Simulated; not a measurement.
Crystal: MgTi.

```
Ti Mg
1.0
     2.89434    0.00000    0.00000
    -1.44717    2.50657    0.00000
     0.00000    0.00000    5.25892
Ti Mg
1 1
Direct
  0.66667 0.33333 0.50000
  0.00000 0.00000 0.00000
```

The cell comes from a database or a generator and needn't be the stable form of this composition.

Base run:

- Program: an electronic-structure code
- Functional: PBE
- Potentials or basis: all-electron LAPW, scalar-relativistic
- Cutoff: 218 eV (chosen from the basis error)
- Basis error allowed: 0.001 eV/atom
- k mesh: 11 × 11 × 5
- Occupations: gaussian, width 0.1 eV
- Spin: no spin polarisation

Its results: band gap on the k mesh none (metal or under the smearing width); pressure 0.3 GPa.

Q: The run is repeated on the same cell with these changes: functional from PBE to RPBE; occupations from gaussian, width 0.1 eV to gaussian, width 0.02 eV. What comes out?

A: Band gap on the k mesh none (metal or under the smearing width); pressure 2.5 GPa.

Wall times with 2 atoms in the input: RPBE single point, 8.1 s; PBE single point, 8.8 s. They ran on one thread of Arm Neoverse V2. Each time covers all that its run computed. The hosts were shared, and the program was a development build.
